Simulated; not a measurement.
**GeH4+ (doublet): correlated methods under varied settings**

What do other methods and options give for GeH4+ (doublet) at this geometry, and how long do they take?

Computed with an electronic-structure code, Gaussian basis. Level: the settings change from run to run.

7 further runs of the same task are left out: 3 that didn't finish, 4 set aside as unsound or not needed.

### 1 The system

The geometry is a PBE0/def2-TZVP stationary point (not a proven minimum). No spin-orbit coupling is included. The filled d shell of Ge may be among the frozen orbitals whatever the setting's name suggests; the logs give the count.

5 atoms, charge 1, spin multiplicity 2.

Atoms are counted from 1 here; the program's logs count them from 0.

Bond lengths: Ge1–H2 1.565 Å, Ge1–H3 1.565 Å, Ge1–H4 1.565 Å, Ge1–H5 1.565 Å. Angles: H2–Ge1–H3 97.5°, H2–Ge1–H4 97.5°, H2–Ge1–H5 137.7°, H3–Ge1–H4 137.7°, H3–Ge1–H5 97.5°, H4–Ge1–H5 97.5°.

Geometry (Å):

```
Ge    0.0000    0.0000    0.0000
H     0.5613    1.0339    1.0326
H    -0.5699   -1.0297    1.0321
H    -0.5592    1.0308   -1.0368
H     0.5678   -1.0351   -1.0279
```

### 2 MP2 on UHF/def2-mTZVP

The input, in.yaml:

```yaml
crystal:
  periodic: [false, false, false]
  atoms:
    - {symbol: Ge, position_ang: [0.000000, 0.000000, 0.000000]}
    - {symbol: H, position_ang: [0.561303, 1.033925, 1.032591]}
    - {symbol: H, position_ang: [-0.569863, -1.029690, 1.032135]}
    - {symbol: H, position_ang: [-0.559224, 1.030817, -1.036818]}
    - {symbol: H, position_ang: [0.567783, -1.035053, -1.027908]}
basis:
  gaussian: {orbitals: def2-mTZVP, point_charges: [{charge: -0.50, position_ang: [5.288, -0.252, -0.911]}]}
total_charge: 1
magnetization: {spin_polarized: true, initial_magnetization: 1}
hamiltonian: {pseudopotentials: {relativity: none}}
correlation: {method: mp2, electrons: outside_noble_gas}
```

Command:

```
> dft run in.yaml --threads 1 --pin off --events-out ev --progress --plain --max-ram 2393MiB
```

The log of the run:

```text
Functional definition: HF
  name "HF"
  cite "Fock, Z. Phys. 61, 126 (1930) doi:10.1007/BF01340294"
  parent pbe
  exchange = exact_x
  correlation = 0
486 factors; integrals over basis functions are off by at most 4.4e-4 eV
mean field evaluation 1: about -56525.6431 eV, gradient 6.6e0 eV
mean field evaluation 2: about -56525.6429 eV, gradient 6.6e0 eV
mean field evaluation 4: about -56526.1951 eV, gradient 1.5e0 eV
mean field evaluation 8: about -56526.2295 eV, gradient 4.6e-3 eV
mean field evaluation 16: about -56526.0026 eV, gradient 1.6e0 eV
mean field -56526.22952375 eV, -2077.3006201433 hartree, gradient 1.5e-6 eV, S^2 0.794968; 4 other end points of the search recorded, 0 dependent functions left out
14 core orbitals not correlated: weight in the atoms' cores, before any rotation towards them, 0.999 or more for the frozen orbitals, at most 0.001 for the correlated occupied ones
reference -56526.22952375 eV, -2077.3006201433 hartree; 4, 3 occupied and 30, 31 virtual orbitals, 486 factors
second order -2.21879476 eV of doubles, -0.00000000 eV of singles
Total energy: -56528.44831851 eV, -2077.3821593470 hartree
```

Run time: 1 s. Hardware: 1 thread of Intel Xeon Platinum 8259CL at 2.50GHz, shared host.

From the report: ⟨S²⟩ of the determinant 0.795 (pure doublet: 0.75).

### 3 BCCD(T) on UHF/def2-mTZVP

Changes to in.yaml since step 2:

```diff
@@ -9,6 +9,5 @@
 basis:
-  gaussian: {orbitals: def2-mTZVP, point_charges: [{charge: -0.50, position_ang: [5.288, -0.252, -0.911]}]}
+  gaussian: {orbitals: def2-mTZVP}
 total_charge: 1
 magnetization: {spin_polarized: true, initial_magnetization: 1}
-hamiltonian: {pseudopotentials: {relativity: none}}
-correlation: {method: mp2, electrons: outside_noble_gas}
+correlation: {method: bccd_t, electrons: outside_noble_gas}
```

Same command.

The log of the run, cut to the lines that bear on the results:

```text
Functional definition: HF
  name "HF"
  cite "Fock, Z. Phys. 61, 126 (1930) doi:10.1007/BF01340294"
  parent pbe
[...]
486 factors; integrals over basis functions are off by at most 4.9e-4 eV
[...]
mean field -56524.87897382 eV, -2077.2509883488 hartree, gradient 3.0e-6 eV, S^2 0.794531; 4 other end points of the search recorded, 0 dependent functions left out
determinant -56524.87897382 eV, -2077.2509883488 hartree, with singles and doubles -56527.94139645 eV, -2077.3635303046 hartree
determinant -56523.06179782 eV, -2077.1842083627 hartree, with singles and doubles -56525.96142800 eV, -2077.2907678061 hartree
14 core orbitals not correlated: weight in the atoms' cores, before any rotation towards them, 0.999 or more for the frozen orbitals, at most 0.001 for the correlated occupied ones
reference -56524.87897382 eV, -2077.2509883488 hartree; 4, 3 occupied and 30, 31 virtual orbitals, 486 factors
second order -2.22410092 eV of doubles, -0.00000000 eV of singles
cycle   1  -3.04423819 eV  change   -1.2e-1 eV  update   2.0e-2
[...]
cycle   9  -3.05919632 eV  change    5.4e-6 eV  update   3.6e-6
perturbative correction -0.08265967 eV, -0.0030376870 hartree
Total energy: -56528.02082981 eV, -2077.3664494269 hartree
```

It took 2.2 s on 1 thread of Intel Xeon Platinum 8259CL at 2.50GHz, shared host.

From the report: ⟨S²⟩ of the determinant 0.795 (pure doublet: 0.75); correlation -3.1419 eV; largest double amplitude 0.06.

### 4 CISDT/6-31G

Changes to in.yaml since step 3:

```diff
@@ -9,5 +9,6 @@
 basis:
-  gaussian: {orbitals: def2-mTZVP}
+  gaussian: {orbitals: 6-31G}
 total_charge: 1
-magnetization: {spin_polarized: true, initial_magnetization: 1}
-correlation: {method: bccd_t, electrons: outside_noble_gas}
+magnetization: {spin_polarized: false, initial_magnetization: 1}
+correlation: {active_space: {ras: {orbitals: [3, 1, 19], electrons: 7, max_holes: 3, max_particles: 3}, fixed_orbitals: true}}
+accuracy: high
```

The command is unchanged.

The log of the run:

```text
Functional definition: HF
  name "HF"
  cite "Fock, Z. Phys. 61, 126 (1930) doi:10.1007/BF01340294"
  parent pbe
  exchange = exact_x
  correlation = 0
676 factors; integrals over basis functions are off by at most 3.6e-9 eV
mean field evaluation 1: about -56514.8671 eV, gradient 7.0e0 eV
mean field evaluation 2: about -56514.9086 eV, gradient 7.1e0 eV
mean field evaluation 4: about -56515.1659 eV, gradient 5.6e-1 eV
mean field evaluation 8: about -56515.1660 eV, gradient 1.9e-5 eV
mean field evaluation 16: about -56515.1452 eV, gradient 1.4e0 eV
mean field -56515.16602377 eV, -2076.8940440181 hartree, gradient 7.2e-8 eV, S^2 0.750000; 2 other end points of the search recorded, 0 dependent functions left out
reference -56515.16602377 eV, -2076.8940440181 hartree; 18, 17 occupied and 19, 20 virtual orbitals, 676 factors
state -56517.70213394 eV, -2076.9872443480 hartree
Total energy: -56517.70213394 eV, -2076.9872443480 hartree
```

Wall time 2.6 s (1 thread of Intel Xeon Platinum 8259CL at 2.50GHz, shared host).

From the report: 38,674 determinants.

### 5 NEVPT2(1,8)/def2-SVP

Changes to in.yaml since step 4:

```diff
@@ -9,6 +9,5 @@
 basis:
-  gaussian: {orbitals: 6-31G}
+  gaussian: {orbitals: def2-SVP}
 total_charge: 1
 magnetization: {spin_polarized: false, initial_magnetization: 1}
-correlation: {active_space: {ras: {orbitals: [3, 1, 19], electrons: 7, max_holes: 3, max_particles: 3}, fixed_orbitals: true}}
-accuracy: high
+correlation: {method: sc_nevpt2, electrons: outside_noble_gas, active_space: {window: {electrons: 1, orbitals: 8}}}
```

The command is unchanged.

The log of the run, cut to the lines that bear on the results:

```text
Functional definition: HF
  name "HF"
  cite "Fock, Z. Phys. 61, 126 (1930) doi:10.1007/BF01340294"
  parent pbe
[...]
520 factors; integrals over basis functions are off by at most 1.3e-3 eV
[...]
mean field -56517.74984022 eV, -2076.9889975213 hartree, gradient 5.9e-7 eV, S^2 0.750000; 2 other end points of the search recorded, 0 dependent functions left out
reference -56517.74984022 eV, -2076.9889975213 hartree; 18, 17 occupied and 34, 35 virtual orbitals, 520 factors
state -56517.74984022 eV, -2076.9889975213 hartree
state -56517.74984022 eV, -2076.9889975213 hartree; corrected -56520.68587188 eV, -2077.0968946947 hartree
WARN: 7 active orbitals are nearly empty or full. The corrections depend on them more than the energy does, and are more stable in an active space without them
Total energy: -56520.68587188 eV, -2077.0968946947 hartree
```

It took 2.7 s on 1 thread of Intel Xeon Platinum 8259CL at 2.50GHz, shared host.

From the report: 4 determinants; active occupations 1.00, 0.00, 0.00, 0.00, 0.00, 0.00, 0.00, 0.00. The report marks this result as in doubt.

### 6 NEVPT2(1,6)/6-31G*

Changes to in.yaml since step 5:

```diff
@@ -9,5 +9,5 @@
 basis:
-  gaussian: {orbitals: def2-SVP}
+  gaussian: {orbitals: "6-31G*"}
 total_charge: 1
 magnetization: {spin_polarized: false, initial_magnetization: 1}
-correlation: {method: sc_nevpt2, electrons: outside_noble_gas, active_space: {window: {electrons: 1, orbitals: 8}}}
+correlation: {method: sc_nevpt2, electrons: outside_noble_gas, active_space: {window: {electrons: 1, orbitals: 6}, states: [{multiplicity: 2, weights: [1, 1, 0.5]}]}}
```

Same command.

The log of the run, cut to the lines that bear on the results:

```text
Functional definition: HF
  name "HF"
  cite "Fock, Z. Phys. 61, 126 (1930) doi:10.1007/BF01340294"
  parent pbe
[...]
760 factors; integrals over basis functions are off by at most 1.7e-7 eV
[...]
mean field -56516.90169137 eV, -2076.9578286258 hartree, gradient 2.6e-6 eV, S^2 0.750000; 2 other end points of the search recorded, 0 dependent functions left out
reference -56516.90169137 eV, -2076.9578286258 hartree; 18, 17 occupied and 25, 26 virtual orbitals, 760 factors
state -56516.89218132 eV, -2076.9574791381 hartree
state -56509.35590327 eV, -2076.6805260278 hartree
state -56506.91121684 eV, -2076.5906854589 hartree
state -56516.89218132 eV, -2076.9574791381 hartree; corrected -56519.28493013 eV, -2077.0454110348 hartree
state -56509.35590327 eV, -2076.6805260278 hartree; corrected -56512.32943107 eV, -2076.7898011590 hartree
state -56506.91121684 eV, -2076.5906854589 hartree; corrected -56510.41462569 eV, -2076.7194333593 hartree
WARN: 3 active orbitals are nearly empty or full. The corrections depend on them more than the energy does, and are more stable in an active space without them
Total energy: -56514.72866961 eV, -2076.8779715494 hartree
```

Wall time 2.7 s (1 thread of Intel Xeon Platinum 8259CL at 2.50GHz, shared host).

From the report: 4 determinants; active occupations (of the averaged states) 0.40, 0.40, 0.20, 0.00, 0.00, 0.00. The report marks this result as in doubt.

### 7 MP2 on ROHF/6-31G

Changes to in.yaml since step 6:

```diff
@@ -9,5 +9,6 @@
 basis:
-  gaussian: {orbitals: "6-31G*"}
+  gaussian: {orbitals: 6-31G, point_charges: [{charge: -1.00, position_ang: [3.937, -0.217, 0.439]}]}
 total_charge: 1
 magnetization: {spin_polarized: false, initial_magnetization: 1}
-correlation: {method: sc_nevpt2, electrons: outside_noble_gas, active_space: {window: {electrons: 1, orbitals: 6}, states: [{multiplicity: 2, weights: [1, 1, 0.5]}]}}
+correlation: {method: mp2, electrons: outside_noble_gas}
+scf: {lower_state_search: full}
```

The command is unchanged.

The log of the run, cut to the lines that bear on the results:

```text
Functional definition: HF
  name "HF"
  cite "Fock, Z. Phys. 61, 126 (1930) doi:10.1007/BF01340294"
  parent pbe
[...]
378 factors; integrals over basis functions are off by at most 3.7e-4 eV
[...]
mean field -56518.86806359 eV, -2077.0300914720 hartree, gradient 1.3e-6 eV, S^2 0.750000; 5 other end points of the search recorded, 0 dependent functions left out
[...]
14 core orbitals not correlated: weight in the atoms' cores, before any rotation towards them, 0.997 or more for the frozen orbitals, at most 0.002 for the correlated occupied ones
reference -56518.86806359 eV, -2077.0300914720 hartree; 4, 3 occupied and 19, 20 virtual orbitals, 378 factors
second order -1.69173420 eV of doubles, -0.08549180 eV of singles
Total energy: -56520.64528958 eV, -2077.0954033229 hartree
```

Wall time 1.3 s (1 thread of Intel Xeon Platinum 8259CL at 2.50GHz, shared host).

### 8 All runs side by side

Where basis and cores are those of an earlier FCI/6-31G run (-56517.7734 eV), and the state is the same kind, the miss against it is given. † marks a result that the program doubts.

```
                                        level         correlated  functions  energy (eV)  from FCI (meV)   time
MP2 on UHF/def2-mTZVP (beside a point charge)  outside noble gas         48  -56528.4483                    1 s
                    BCCD(T) on UHF/def2-mTZVP  outside noble gas         48  -56528.0208                  2.2 s
                                  CISDT/6-31G  outside noble gas         37  -56517.7021            71.2  2.6 s
                       NEVPT2(1,8)/def2-SVP †  outside noble gas         52  -56520.6859                  2.7 s
NEVPT2(1,6)/6-31G* (mean of several states) †  outside noble gas         43  -56514.7287                  2.7 s
    MP2 on ROHF/6-31G (beside a point charge)  outside noble gas         37  -56520.6453                  1.3 s
```

### 9 Results

| quantity | value |
| --- | --- |
| runs | 6 |
| quickest | MP2 on UHF/def2-mTZVP (beside a point charge), 1 s |
| slowest | NEVPT2(1,8)/def2-SVP †, 2.7 s |

In words: Total energies in different bases, with other cores or another treatment of relativity can't be set against each other. NEVPT2(1,8)/def2-SVP † took 3 times as long as MP2 on UHF/def2-mTZVP (beside a point charge); the jobs differ in more than the method.
